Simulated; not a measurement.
# GaP− (sextet): inputs that go wrong

2 inputs are run for GaP− (sextet) as typed; the log has to tell whether the result can be used and what must change.

Computed with an electronic-structure code, Gaussian basis. Level: the settings change from run to run.

24 further runs of the same task are left out: 8 for a known fault of the program, 7 that didn't finish, 9 set aside as unsound or not needed.

## 1. The system

The geometry is a PBE0/def2-TZVPD stationary point (not a proven minimum) of the parent state, kept for this charge and spin. No spin-orbit coupling is included. The filled d shell of Ga may be among the frozen orbitals whatever the setting's name suggests; the logs give the count.

2 atoms, charge -1, spin multiplicity 6.

Atoms are counted from 1 here; the program's logs count them from 0.

Bond lengths: P1–Ga2 2.354 Å.

Geometry (Å):

```
atom    x (Å)    y (Å)    z (Å)
  P1  0.00000  0.00000  0.00000
 Ga2  0.00000  0.00000  2.35410
```

## 2. Input 1

File in.yaml:

```yaml
crystal:
  periodic: [false, false, false]
  atoms:
    - {symbol: P, position_ang: [0.000000, 0.000000, 0.000000]}
    - {symbol: Ga, position_ang: [0.000000, 0.000000, 2.354100]}
basis:
  gaussian: {orbitals: def2-SVPD, point_charges: [{charge: -1.00, position_ang: [4.490, 0.057, 0.917]}]}
total_charge: -1
magnetization: {spin_polarized: false, initial_magnetization: 5}
correlation: {method: full_ci, electrons: outside_noble_gas}
```

Command:

```console
> dft run in.yaml --threads 1 --pin off --events-out ev --progress --plain --max-ram 2393MiB
```

Output:

```text
Error: YAML parse error: error: line 10 column 23: unknown variant `full_ci`, expected one of mp2, rpa, ccsd, ccsd_t, bccd, bccd_t, ccsdt, ccsdt_q, ccsdt_q_b, ccsdtq, fci, sc_nevpt2, fic_nevpt4_sd, fic_mrcisd_q, fic_mrcisd_q_relaxed
  --> <input>:10:23
   |
 8 | total_charge: -1
 9 | magnetization: {spin_polarized: false, initial_magnetization: 5}
10 | correlation: {method: full_ci, electrons: outside_noble_gas}
   |                       ^ unknown variant `full_ci`, expected one of mp2, rpa, ccsd, ccsd_t, bccd, bccd_t, ccsdt, ccsdt_q, ccsdt_q_b, ccsdtq, fci, sc_nevpt2, fic_nevpt4_sd, fic_mrcisd_q, fic_mrcisd_q_relaxed
```

It took 0.03 s on 1 thread of Arm Neoverse V2, shared host.

**Diagnosis.** The run was refused. The method's name isn't one that the program knows. To mend it, name one from the list in the message.

## 3. Input 2

File in.yaml:

```yaml
crystal:
  periodic: [false, false, false]
  atoms:
    - {symbol: P, position_ang: [0.000000, 0.000000, 0.000000]}
    - {symbol: Ga, position_ang: [0.000000, 0.000000, 4.448543]}
basis:
  gaussian: {orbitals: aug-cc-pVDZ, fitting: {mean_field: def2-universal-jkfit}}
total_charge: -1
magnetization: {spin_polarized: false, initial_magnetization: 5}
correlation: {method: ccsd, electrons: outside_noble_gas}
```

Same command.

Output:

```text
Functional definition: HF
  name "HF"
  cite "Fock, Z. Phys. 61, 126 (1930) doi:10.1007/BF01340294"
  parent pbe
  exchange = exact_x
  correlation = 0
394 factors; integrals over basis functions are off by at most 2.3e-1 eV
mean field evaluation 1: about -61599.9180 eV, gradient 1.5e1 eV
mean field evaluation 2: about -61603.5775 eV, gradient 6.3e0 eV
mean field evaluation 4: about -61603.8320 eV, gradient 7.1e-1 eV
mean field evaluation 8: about -61599.9180 eV, gradient 1.5e1 eV
mean field evaluation 16: about -61603.8392 eV, gradient 6.0e-3 eV
mean field evaluation 32: about -61602.5255 eV, gradient 2.5e-1 eV
mean field evaluation 64: about -61603.1137 eV, gradient 2.8e0 eV
mean field evaluation 96: about -61603.6726 eV, gradient 1.5e0 eV
mean field evaluation 128: about -61600.0488 eV, gradient 4.1e-1 eV
mean field evaluation 160: about -61600.5735 eV, gradient 5.3e-4 eV
mean field evaluation 192: about -61602.1258 eV, gradient 1.1e-3 eV
mean field evaluation 224: about -61599.6473 eV, gradient 2.4e0 eV
mean field evaluation 256: about -61600.9684 eV, gradient 1.3e-3 eV
mean field evaluation 288: about -61603.7479 eV, gradient 3.5e-3 eV
mean field evaluation 320: about -61601.8666 eV, gradient 4.8e0 eV
mean field evaluation 352: about -61602.2100 eV, gradient 1.6e0 eV
mean field evaluation 384: about -61602.1259 eV, gradient 4.5e-2 eV
mean field evaluation 416: about -61602.2446 eV, gradient 3.0e0 eV
mean field evaluation 448: about -61602.4187 eV, gradient 3.5e0 eV
mean field evaluation 480: about -61602.1355 eV, gradient 6.1e0 eV
mean field evaluation 512: about -61599.8455 eV, gradient 2.7e0 eV
mean field evaluation 544: about -61601.2643 eV, gradient 6.3e-4 eV
mean field evaluation 576: about -61598.6047 eV, gradient 2.8e0 eV
mean field evaluation 608: about -61598.2120 eV, gradient 8.4e-1 eV
mean field evaluation 640: about -61599.6877 eV, gradient 1.1e0 eV
mean field evaluation 672: about -61602.1258 eV, gradient 3.4e-4 eV
mean field -61603.83922255 eV, -2263.8993348469 hartree, gradient 1.3e-6 eV, S^2 8.750000; 23 other end points of the search recorded, 0 dependent functions left out
mean field evaluation 704: about -61603.9130 eV, gradient 1.1e-1 eV
determinant -61603.83922255 eV, -2263.8993348469 hartree, with singles and doubles -61607.75860723 eV, -2264.0433695770 hartree
determinant -61603.74785876 eV, -2263.8959772895 hartree, with singles and doubles -61607.68675810 eV, -2264.0407291704 hartree
determinant -61602.52813002 eV, -2263.8511530849 hartree, with singles and doubles -61606.26027594 eV, -2263.9883069179 hartree
determinant -61602.45629212 eV, -2263.8485130908 hartree, with singles and doubles -61606.16060721 eV, -2263.9846441596 hartree
determinant -61602.43129274 eV, -2263.8475943804 hartree, with singles and doubles -61606.30612865 eV, -2263.9899919736 hartree
determinant -61602.34178035 eV, -2263.8443048610 hartree, with singles and doubles -61606.23604059 eV, -2263.9874162851 hartree
determinant -61602.12581160 eV, -2263.8363681559 hartree, with singles and doubles -61606.00417178 eV, -2263.9788952635 hartree
determinant -61601.26431605 eV, -2263.8047087780 hartree, with singles and doubles -61605.07022527 eV, -2263.9445733622 hartree
determinant -61601.12448457 eV, -2263.7995700660 hartree, with no singles and doubles
determinant -61600.98760114 eV, -2263.7945396927 hartree, with no singles and doubles
determinant -61600.96839643 eV, -2263.7938339328 hartree, with no singles and doubles
determinant -61600.59846861 eV, -2263.7802393363 hartree, with singles and doubles -61604.05730945 eV, -2263.9073493925 hartree
determinant -61600.57345007 eV, -2263.7793199218 hartree, with singles and doubles -61604.99449781 eV, -2263.9417904295 hartree
determinant -61603.83922255 eV, -2263.8993348469 hartree, with singles and doubles -61607.75833219 eV, -2264.0433594697 hartree
determinant -61603.74785876 eV, -2263.8959772895 hartree, with singles and doubles -61607.68625507 eV, -2264.0407106841 hartree
19 core orbitals not correlated: weight in the atoms' cores, before any rotation towards them, 1.000 or more for the frozen orbitals, at most 0.000 for the correlated occupied ones
reference -61603.83922255 eV, -2263.8993348469 hartree; 7, 2 occupied and 37, 42 virtual orbitals, 394 factors
second order -2.97295977 eV of doubles, -0.03985634 eV of singles
cycle   1  -3.91910721 eV  change    2.4e-6 eV  update   2.0e-6
Total energy: -61607.75832977 eV, -2264.0433593804 hartree
```

It took 17 s on 1 thread of Arm Neoverse V2, shared host.

What is wrong: The run converged, which proves nothing about the input. The coordinates are scaled by the bohr-ångström factor. The shortest distance is 4.45 Å, against 2.35 Å in the geometry of step 1. Its energy belongs to another geometry. Fix: restore the coordinates in ångström.

## 4. Summary

```
input                     level      ended                                                   cause    time
    1       'full_ci'/def2-SVPD    refused      the method's name isn't one that the program knows  0.03 s
    2  CCSD on ROHF/aug-cc-pVDZ  converged  the coordinates are scaled by the bohr-ångström factor    17 s
```

1 refused, 1 converged. The input that converges on a wrong geometry or spin is the dangerous one: no error points at it, so geometry and ⟨S²⟩ have to be checked.
